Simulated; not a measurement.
# Sn: convergence and cost, part 2 of 4

Aim, for Sn: relax the cell with several choices of functional.

DFT PBEsol, scalar-relativistic, plane waves, PAW for the base; runs at other levels say so in their headings and inputs. Earlier steps stand in the parts before. Steps at another level of theory say so in their titles or inputs.

### Step 4. Relaxing with functional PBEsol

Contents of input.yaml:

```yaml
crystal:
  lattice:
    - [-1.59075, 1.59075, 2.91565]
    - [1.59075, -1.59075, 2.91565]
    - [1.59075, 1.59075, -2.91565]
  atoms:
    - { symbol: Sn, position: [0.0, 0.0, 0.0] }
basis:
  ecutwfc: 420
kpoints:
  mp_grid: { grid: [18, 18, 18] }
hamiltonian:
  xc: pbesol
scf:
  occupations: { method: gaussian, width: 0.1 }
output:
  forces: true
  stress: true
  eigenvalues: true
relax:
  adjacent_minimum: "off"
  f_tol: 0.01
  max_steps: 60
  cell: { stress_tol: 0.05 }
```

On the command line:

```console
$ dft run input.yaml --threads 1 --pin off --max-ram 2560MiB --backend cpu --events-out ev --progress --plain --runs-dir out
```

Output:

```text
Warning: RAYON_NUM_THREADS=1 ignored (pool sized by the plan → 1); use --threads N
Engine: dft, x86_64-unknown-linux-gnu
Pseudopotentials: kind: paw
Pseudopotential: Sn, paw, valence charge 14, recommended cutoff 420 eV (normal), Sn.paw
Functional definition: PBEsol
  exchange = pbesol_x
  correlation = pbesol_c
Crystal: 1 atoms, lattice volume = 29.512 Å³
Basis set: ecut = 420 eV, 581 PW (Γ), exchange–correlation on 50×50×50 points (8 copies of the dense FFT grid, shifted against one another)
Bands: 11, of which v1, the nominal top of the filled ones, is band 7 counted from 1 (6 counted from 0)
Symmetry: 16 space group operations
Space group: I4/mmm (ITA 139), of the structure as read, at distance tolerance 3.1e-5 Å
k-points: 480 of 5832
Non-local potential: Sn, projectors of the file, l = 0: 2, l = 1: 2, l = 2: 2, l = 3: 2
PAW form: soft (Blöchl's): semilocal exchange-correlation on the pseudo side does not see the compensation charge
PAW frozen core: Sn, regenerated for the run's functional, and the local potential with it (the file was generated under x = pbe(κ = 0.804, μ = 0.2195149727645171), c = pbe(β = 0.06672455060314922))
PAW one-centre angular grid: Sn, 590 points (default); XC on 64 Gauss nodes
Initial density: superposition of atomic densities (neutral atoms: chi_scale 0, normalization atom), corrected by the library's trained network
Initial wavefunctions: pseudopotential atomic-orbital guess
Functional: x = pbesol(κ = 0.804, μ = 0.12345679012345678), c = pbesol(β = 0.046)
SCF iter   1: F=—  HF=-5949.681921 eV  |F-HF|=—  |Δ(HF+E_count)|=         —  Δρ=2.65e-3  dr2=1.26e-3  ethr=1.77e-3  ⟨swp⟩=5.0  Hψ=31108  notcnv=0
preconditioner: auto → Kerker (q_TF=auto, 2.409 Å⁻¹)  [metal: Δε(μ)=0.014 eV  Ē_g=22.701 eV  σ=0.100 eV  W_gap=0.08  n_scr=10 (ndim 8)  ℏωp=25.6 eV  f_vac=0.000  D(μ)=0.59/eV (n_scr^D=0)]
SCF iter   2: F=—  HF=-5949.680741 eV  |F-HF|=—  |Δ(HF+E_count)|=   1.18e-3  Δρ=1.27e-3  dr2=3.37e-4  ethr=9.01e-6  ⟨swp⟩=2.1  Hψ=10203  notcnv=0
SCF iter   3: F=—  HF=-5949.680627 eV  |F-HF|=—  |Δ(HF+E_count)|=   1.14e-4  Δρ=1.82e-4  dr2=8.43e-6  ethr=2.41e-6  ⟨swp⟩=2.0  Hψ=8526  notcnv=0
SCF iter   4: F=—  HF=-5949.680626 eV  |F-HF|=—  |Δ(HF+E_count)|=   1.30e-6  Δρ=1.58e-4  dr2=6.84e-6  ethr=6.02e-8  ⟨swp⟩=2.0  Hψ=8549  notcnv=0
SCF iter   5: F=—  HF=-5949.680621 eV  |F-HF|=—  |Δ(HF+E_count)|=   4.58e-6  Δρ=4.76e-5  dr2=8.54e-7  ethr=4.89e-8  ⟨swp⟩=2.2  Hψ=8099  notcnv=0
SCF iter   6: F=-5949.680621 eV  HF=-5949.680621 eV  |F-HF|=2.42e-8  |Δ(HF+E_count)|=   6.16e-7  Δρ=8.32e-6  dr2=2.54e-8  ethr=7.14e-10  ⟨swp⟩=4.2  Hψ=24773  notcnv=0
SCF 1 converged in 6 iterations: F = -5949.680621 eV  dr2 = 2.54e-8
relax step   1: F+E_penalty+E_count = -5949.68062056 eV  Δ(F+E_penalty+E_count) = +0.000e0 eV  max|allowed force component| = 0.000e0 eV/Å  Δτ_max = 0.0000 Å  P = -4.105 GPa  Ω = 29.512 Å³  (6 SCF iters, dr2 threshold 1.00e-7 eV, accepted)
Crystal: 1 atoms, lattice volume = 26.810 Å³
Basis set: ecut = 420 eV, 509 PW (Γ), exchange–correlation on 50×50×50 points (8 copies of the dense FFT grid, shifted against one another)
Initial density: handed on by an earlier stage of this run
Initial wavefunctions: those handed on with the density
iter 1 solved again at ethr=2.26e-6 eV; its pass at ethr=3.10e-3 eV (dr2=3.16e-4 eV) is discarded
SCF iter   1: F=—  HF=-5949.729000 eV  |F-HF|=—  |Δ(HF+E_count)|=         —  Δρ=1.15e-3  dr2=3.59e-4  ethr=2.26e-6  ⟨swp⟩=2.0  Hψ=50576  notcnv=0
preconditioner: auto → Kerker (q_TF=auto, 2.448 Å⁻¹)  [metal: Δε(μ)=0.013 eV  Ē_g=23.160 eV  σ=0.100 eV  W_gap=0.07  n_scr=10 (ndim 8)  ℏωp=26.8 eV  f_vac=0.000  D(μ)=0.66/eV (n_scr^D=0)]
SCF iter   2: F=—  HF=-5949.728952 eV  |F-HF|=—  |Δ(HF+E_count)|=   4.83e-5  Δρ=7.49e-4  dr2=1.41e-4  ethr=2.26e-6  ⟨swp⟩=2.0  Hψ=7933  notcnv=0
SCF iter   3: F=—  HF=-5949.728932 eV  |F-HF|=—  |Δ(HF+E_count)|=   1.98e-5  Δρ=1.54e-4  dr2=7.74e-6  ethr=1.01e-6  ⟨swp⟩=2.0  Hψ=6866  notcnv=0
SCF iter   4: F=—  HF=-5949.728931 eV  |F-HF|=—  |Δ(HF+E_count)|=   1.08e-6  Δρ=3.69e-5  dr2=3.20e-7  ethr=5.53e-8  ⟨swp⟩=2.0  Hψ=8330  notcnv=0
SCF iter   5: F=-5949.728931 eV  HF=-5949.728931 eV  |F-HF|=3.15e-9  |Δ(HF+E_count)|=   4.46e-8  Δρ=5.93e-6  dr2=1.27e-8  ethr=7.14e-10  ⟨swp⟩=5.4  Hψ=23584  notcnv=0
SCF 2 converged in 5 iterations: F = -5949.728931 eV  dr2 = 1.27e-8
relax step   2: F+E_penalty+E_count = -5949.72893132 eV  Δ(F+E_penalty+E_count) = -4.831e-2 eV  max|allowed force component| = 0.000e0 eV/Å  Δτ_max = 0.0000 Å  P = -0.208 GPa  Ω = 26.810 Å³  energy of the carried Pulay correction = +4.656e-4 eV  (5 SCF iters, dr2 threshold 1.00e-7 eV, accepted)
Crystal: 1 atoms, lattice volume = 26.124 Å³
Basis set: ecut = 420 eV, 501 PW (Γ), exchange–correlation on 50×50×50 points (8 copies of the dense FFT grid, shifted against one another)
iter 1 solved again at ethr=3.37e-6 eV; its pass at ethr=3.10e-3 eV (dr2=4.72e-4 eV) is discarded
SCF iter   1: F=—  HF=-5949.743963 eV  |F-HF|=—  |Δ(HF+E_count)|=         —  Δρ=1.20e-3  dr2=5.11e-4  ethr=3.37e-6  ⟨swp⟩=2.3  Hψ=48926  notcnv=0
preconditioner: auto → Kerker (q_TF=auto, 2.459 Å⁻¹)  [metal: Δε(μ)=0.011 eV  Ē_g=23.270 eV  σ=0.100 eV  W_gap=0.06  n_scr=10 (ndim 8)  ℏωp=27.2 eV  f_vac=0.000  D(μ)=0.53/eV (n_scr^D=0)]
SCF iter   2: F=—  HF=-5949.743878 eV  |F-HF|=—  |Δ(HF+E_count)|=   8.49e-5  Δρ=8.10e-4  dr2=2.38e-4  ethr=3.37e-6  ⟨swp⟩=1.0  Hψ=5280  notcnv=0
SCF iter   3: F=—  HF=-5949.743804 eV  |F-HF|=—  |Δ(HF+E_count)|=   7.40e-5  Δρ=7.34e-5  dr2=1.16e-6  ethr=1.70e-6  ⟨swp⟩=1.5  Hψ=5630  notcnv=0
SCF iter   4: F=—  HF=-5949.743804 eV  |F-HF|=—  |Δ(HF+E_count)|=   3.58e-7  Δρ=2.33e-5  dr2=1.27e-7  ethr=7.14e-10  ⟨swp⟩=6.9  Hψ=29915  notcnv=0
SCF iter   5: F=-5949.743804 eV  HF=-5949.743804 eV  |F-HF|=3.28e-10  |Δ(HF+E_count)|=   6.12e-9  Δρ=5.20e-6  dr2=8.43e-9  ethr=7.14e-10  ⟨swp⟩=4.1  Hψ=15423  notcnv=0
SCF 3 converged in 5 iterations: F = -5949.743804 eV  dr2 = 8.43e-9
relax step   3: F+E_penalty+E_count = -5949.74380371 eV  Δ(F+E_penalty+E_count) = -1.487e-2 eV  max|allowed force component| = 0.000e0 eV/Å  Δτ_max = 0.0000 Å  P = +0.959 GPa  Ω = 26.124 Å³  energy of the carried Pulay correction = +5.832e-4 eV  (5 SCF iters, dr2 threshold 1.00e-7 eV, accepted)
Crystal: 1 atoms, lattice volume = 25.984 Å³
Basis set: ecut = 420 eV, 525 PW (Γ), exchange–correlation on 50×50×50 points (8 copies of the dense FFT grid, shifted against one another)
iter 1 solved again at ethr=8.23e-6 eV; its pass at ethr=3.10e-3 eV (dr2=1.15e-3 eV) is discarded
SCF iter   1: F=—  HF=-5949.753513 eV  |F-HF|=—  |Δ(HF+E_count)|=         —  Δρ=2.04e-3  dr2=1.26e-3  ethr=8.23e-6  ⟨swp⟩=2.1  Hψ=49334  notcnv=0
preconditioner: auto → none  [metal: Δε(μ)=0.031 eV  Ē_g=23.264 eV  σ=0.100 eV  W_gap=0.17  n_scr=8 (ndim 8)  ℏωp=27.3 eV  f_vac=0.000  D(μ)=0.54/eV (n_scr^D=0)]
SCF iter   2: F=—  HF=-5949.753221 eV  |F-HF|=—  |Δ(HF+E_count)|=   2.93e-4  Δρ=8.79e-4  dr2=2.06e-4  ethr=8.23e-6  ⟨swp⟩=1.0  Hψ=5280  notcnv=0
SCF iter   3: F=—  HF=-5949.753186 eV  |F-HF|=—  |Δ(HF+E_count)|=   3.50e-5  Δρ=7.71e-5  dr2=9.86e-7  ethr=1.47e-6  ⟨swp⟩=1.6  Hψ=5749  notcnv=0
SCF iter   4: F=—  HF=-5949.753185 eV  |F-HF|=—  |Δ(HF+E_count)|=   8.59e-8  Δρ=2.87e-5  dr2=1.34e-7  ethr=7.14e-10  ⟨swp⟩=7.0  Hψ=29948  notcnv=0
SCF iter   5: F=-5949.753185 eV  HF=-5949.753185 eV  |F-HF|=4.07e-10  |Δ(HF+E_count)|=   1.78e-8  Δρ=1.84e-6  dr2=1.00e-9  ethr=7.14e-10  ⟨swp⟩=4.2  Hψ=17286  notcnv=0
SCF 4 converged in 5 iterations: F = -5949.753185 eV  dr2 = 1.00e-9
relax step   4: F+E_penalty+E_count = -5949.75318542 eV  Δ(F+E_penalty+E_count) = -9.382e-3 eV  max|allowed force component| = 0.000e0 eV/Å  Δτ_max = 0.0000 Å  P = +1.176 GPa  Ω = 25.984 Å³  energy of the carried Pulay correction = +5.940e-4 eV  (5 SCF iters, dr2 threshold 1.00e-7 eV, accepted)
Crystal: 1 atoms, lattice volume = 26.489 Å³
Basis set: ecut = 420 eV, 533 PW (Γ), exchange–correlation on 50×50×50 points (8 copies of the dense FFT grid, shifted against one another)
iter 1 solved again at ethr=1.27e-7 eV; its pass at ethr=3.10e-3 eV (dr2=1.78e-5 eV) is discarded
SCF iter   1: F=—  HF=-5949.754998 eV  |F-HF|=—  |Δ(HF+E_count)|=         —  Δρ=2.70e-4  dr2=1.94e-5  ethr=1.27e-7  ⟨swp⟩=3.0  Hψ=48606  notcnv=0
preconditioner: auto → none  [metal: Δε(μ)=0.016 eV  Ē_g=23.170 eV  σ=0.100 eV  W_gap=0.09  n_scr=8 (ndim 8)  ℏωp=27.0 eV  f_vac=0.000  D(μ)=0.55/eV (n_scr^D=0)]
SCF iter   2: F=—  HF=-5949.754994 eV  |F-HF|=—  |Δ(HF+E_count)|=   4.61e-6  Δρ=1.31e-4  dr2=2.59e-6  ethr=1.27e-7  ⟨swp⟩=2.6  Hψ=9193  notcnv=0
SCF iter   3: F=—  HF=-5949.754994 eV  |F-HF|=—  |Δ(HF+E_count)|=   3.07e-7  Δρ=2.74e-5  dr2=1.40e-7  ethr=1.85e-8  ⟨swp⟩=1.1  Hψ=5504  notcnv=0
SCF iter   4: F=-5949.754994 eV  HF=-5949.754994 eV  |F-HF|=1.73e-11  |Δ(HF+E_count)|=   5.21e-8  Δρ=2.09e-6  dr2=1.41e-9  ethr=7.14e-10  ⟨swp⟩=5.6  Hψ=25828  notcnv=0
SCF 5 converged in 4 iterations: F = -5949.754994 eV  dr2 = 1.41e-9
relax step   5: F+E_penalty+E_count = -5949.75499396 eV  Δ(F+E_penalty+E_count) = -1.809e-3 eV  max|allowed force component| = 0.000e0 eV/Å  Δτ_max = 0.0000 Å  P = +0.054 GPa  Ω = 26.489 Å³  energy of the carried Pulay correction = +4.994e-4 eV  (4 SCF iters, dr2 threshold 1.00e-7 eV, accepted)
Crystal: 1 atoms, lattice volume = 26.512 Å³
iter 1 solved again at ethr=4.69e-9 eV; its pass at ethr=3.10e-3 eV (dr2=6.56e-7 eV) is discarded
SCF iter   1: F=—  HF=-5949.755011 eV  |F-HF|=—  |Δ(HF+E_count)|=         —  Δρ=5.24e-5  dr2=7.73e-7  ethr=4.69e-9  ⟨swp⟩=3.0  Hψ=47063  notcnv=0
preconditioner: auto → none  [metal: Δε(μ)=0.032 eV  Ē_g=23.157 eV  σ=0.100 eV  W_gap=0.18  n_scr=8 (ndim 8)  ℏωp=27.0 eV  f_vac=0.000  D(μ)=0.56/eV (n_scr^D=0)]
SCF iter   2: F=—  HF=-5949.755011 eV  |F-HF|=—  |Δ(HF+E_count)|=   9.20e-8  Δρ=2.39e-5  dr2=1.35e-7  ethr=4.69e-9  ⟨swp⟩=1.0  Hψ=5285  notcnv=0
SCF iter   3: F=-5949.755011 eV  HF=-5949.755011 eV  |F-HF|=4.04e-10  |Δ(HF+E_count)|=   6.71e-9  Δρ=2.46e-6  dr2=1.17e-9  ethr=1.26e-10  ⟨swp⟩=3.4  Hψ=19991  notcnv=0
SCF 6 converged in 3 iterations: F = -5949.755011 eV  dr2 = 1.17e-9
relax step   6: F+E_penalty+E_count = -5949.75501120 eV  Δ(F+E_penalty+E_count) = -1.724e-5 eV  max|allowed force component| = 0.000e0 eV/Å  Δτ_max = 0.0000 Å  P = +0.006 GPa  Ω = 26.512 Å³  energy of the carried Pulay correction = +4.948e-4 eV  (3 SCF iters, dr2 threshold 1.76e-8 eV, accepted)
Basis set: ecut = 420 eV, 533 PW (Γ), exchange–correlation on 48×48×48 points (8 copies of the dense FFT grid, shifted against one another)
Initial wavefunctions: pseudopotential atomic-orbital guess (no wavefunctions were taken with the density)
iter 1 solved again at ethr=1.87e-7 eV; its pass at ethr=3.10e-3 eV (dr2=2.61e-5 eV) is discarded
SCF iter   1: F=—  HF=-5949.754750 eV  |F-HF|=—  |Δ(HF+E_count)|=         —  Δρ=8.74e-5  dr2=2.96e-7  ethr=1.87e-7  ⟨swp⟩=2.6  Hψ=43579  notcnv=0
SCF iter   2: F=—  HF=-5949.754750 eV  |F-HF|=—  |Δ(HF+E_count)|=   1.71e-7  Δρ=4.23e-5  dr2=6.58e-8  ethr=2.11e-9  ⟨swp⟩=2.4  Hψ=8668  notcnv=0
SCF iter   3: F=—  HF=-5949.754750 eV  |F-HF|=—  |Δ(HF+E_count)|=   1.41e-7  Δρ=6.17e-6  dr2=1.52e-9  ethr=4.70e-10  ⟨swp⟩=2.4  Hψ=7048  notcnv=0
SCF iter   4: F=—  HF=-5949.754750 eV  |F-HF|=—  |Δ(HF+E_count)|=   3.85e-9  Δρ=8.14e-7  dr2=6.18e-11  ethr=1.08e-11  ⟨swp⟩=2.0  Hψ=8645  notcnv=0
SCF iter   5: F=-5949.754750 eV  HF=-5949.754750 eV  |F-HF|=1.82e-12  |Δ(HF+E_count)|=  3.37e-11  Δρ=4.56e-8  dr2=3.39e-13  ethr=1.00e-12  ⟨swp⟩=5.2  Hψ=18459  notcnv=0
SCF 7 converged in 5 iterations: F = -5949.754750 eV  dr2 = 3.39e-13
relax step   7: F+E_penalty+E_count = -5949.75474984 eV  Δ(F+E_penalty+E_count) = +2.614e-4 eV  max|allowed force component| = 0.000e0 eV/Å  Δτ_max = 0.0000 Å  P = +0.003 GPa  Ω = 26.512 Å³  stress off target by 4.58e-2 GPa  SCF on the basis re-selected at this cell (its energy is not comparable with the rows above)  (5 SCF iters)
basis re-selected at this cell: Δ(F+E_penalty+E_count) = +2.614e-4 eV, ΔP = -0.003 GPa vs the last step (what re-selecting the basis moved, of the pressure what is left beyond the Pulay correction that the steps carried, after the strain that the cell walked since its last selection, with what the two solves' SCF thresholds leave and, on support functions, any second-order correction that the steps lacked; it is no measure of the basis error at this ecutwfc). The dense FFT grid was sized anew with the basis: this SCF ran on 24×24×24 points, the steps before it on 25×25×25, so part of this shift can come from that change (see relax.cell in the input reference). This SCF's stress stands 4.58e-2 GPa from its target on what of the cell is left free (relax.cell.stress_tol is 5.00e-2 GPa) and its largest allowed force component is 0.00e0 eV/Å (relax.f_tol is 1.00e-2 eV/Å): within both
SCF converged after 5 iterations
Free energy (F): -5949.754750 eV
Harris-Foulkes:  -5949.754750 eV  (|F-HF|=1.82e-12)
Internal energy: -5949.751938 eV  (E = F + TS)
E sigma→0 (E₀):  -5949.753344 eV
Entropy (-TS):   -0.002812 eV (-2.812 meV/atom)
Fermi energy:    11.179004 eV
--- Per-component energies (eV) ---
  E_band       = -77.184483
  E_kinetic    = 186.713225
  E_local      = -808.583592  (includes V_loc(G=0)·N_el)
  E_nonlocal   = -30.904191
  E_hartree    = 512.504169
  E_xc         = -379.914697
  E_vxc        = -97.598837  (∫ρ·V_xc dr)
  E_paw        = -4063.326497  (= ΣΔE_a)
  E_vpaw       = -351.819411  (= ΣTr[D̂ρ^β])
  E_aug_tail   = -0.000000  (compensation charges beyond the density's cutoff)
  E_ewald      = -1366.525194
  E_core_change = 0.284840  (= ΣΔE_core)
  E_smearing   = -0.002812  (= −TS)
  E_closure    = 0.000000  (closes the sum)
  Σ components = -5949.754750   (vs F -5949.754750, Δ=0.00e0)
--- Forces (eV/Å), atoms counted from 1 ---
  atom   1  Sn     0.00000000     0.00000000     0.00000000
  max |Σ_I F_I| component: 3.94e-31 eV/Å
--- Stress (GPa, compression-positive) ---
        0.027656      -0.000000      -0.000000
       -0.000000       0.027656       0.000000
       -0.000000       0.000000      -0.045776
  P = ⅓ Tr σ = 0.0032 GPa (0.032 kbar)
--- Band table (eV; the first three rows and the last of 480) ---
  k-point 0: bands = ["-10.4243", "-10.3391", "-10.3391", "-10.3252", "-10.2441", "-0.2140", "19.0032", "19.0032", "19.0343", "21.8723", "22.8850"]
  k-point 1: bands = ["-10.4161", "-10.3424", "-10.3354", "-10.3226", "-10.2472", "-0.1214", "18.4391", "18.5888", "18.6354", "21.1539", "23.5726"]
  k-point 2: bands = ["-10.3922", "-10.3521", "-10.3247", "-10.3160", "-10.2555", "0.1570", "17.3256", "17.6356", "17.7678", "20.1321", "24.2289"]
  k-point 479: bands = ["-10.4940", "-10.4034", "-10.1974", "-10.1873", "-10.1873", "5.1938", "6.8432", "14.1469", "14.1469", "17.6832", "17.7142"]
--- Relaxed structure (6 steps of the walk, 6 accepted, 1 SCFs on fresh bases) ---
  F+E_penalty+E_count = -5949.75474984 eV   max|allowed force component| = 0.000e0 eV/Å   (the final SCF, on the basis selected at the relaxed cell)
  cell:  # Å, volume = 26.5119 Å³
    - [-1.6173260903037914, 1.6173260903037914, 2.533879972283086]
    - [1.6173260903037914, -1.6173260903037914, 2.533879972283086]
    - [1.6173260903037914, 1.6173260903037914, -2.533879972283086]
  atoms:
    - { symbol: Sn, position: [0.0, 0.0, 0.0] }
```

Wall time 2.5 min (1 thread of Intel Xeon at 2.50GHz (Skylake/Cascade Lake), shared host); peak memory 0.48 GiB.

The steps of the relaxation:

```
step  energy from step 1 (eV/cell)  largest force component (eV/Å)  pressure (GPa)  volume (Å³)
   1                        0.0000                          0.0000           -4.11        29.51
   2                       -0.0483                          0.0000           -0.21        26.81
   3                       -0.0632                          0.0000            0.96        26.12
   4                       -0.0726                          0.0000            1.18        25.98
   5                       -0.0744                          0.0000            0.05        26.49
   6                       -0.0744                          0.0000            0.01        26.51
   7                       -0.0741                          0.0000            0.00        26.51
```

Step 1 is the start. Step 7 repeats the geometry before it on a plane-wave basis chosen anew for that cell, so its energy need not be comparable with the rows above.

Lengths and angles in the start's conventional setting:

|  | before | after | change |
| --- | --- | --- | --- |
| a (Å) | 3.182 | 3.235 | +1.7 % |
| b (Å) | 3.182 | 3.235 | +1.7 % |
| c (Å) | 5.831 | 5.068 | -13.1 % |
| volume (Å³/atom) | 29.51 | 26.51 | -10.2 % |
| shortest distance (Å) | 3.182 | 3.235 | +1.7 % |
| space group (0.01 Å) | I4/mmm | I4/mmm | same |

Forces and stress were held to the start's 16 operations: a distortion of lower symmetry was not tested.

Read-out: -5949.7533 eV/atom at zero smearing, volume 26.51 Å³/atom and no gap on the mesh.

(Part 2 of 4 ends here.)
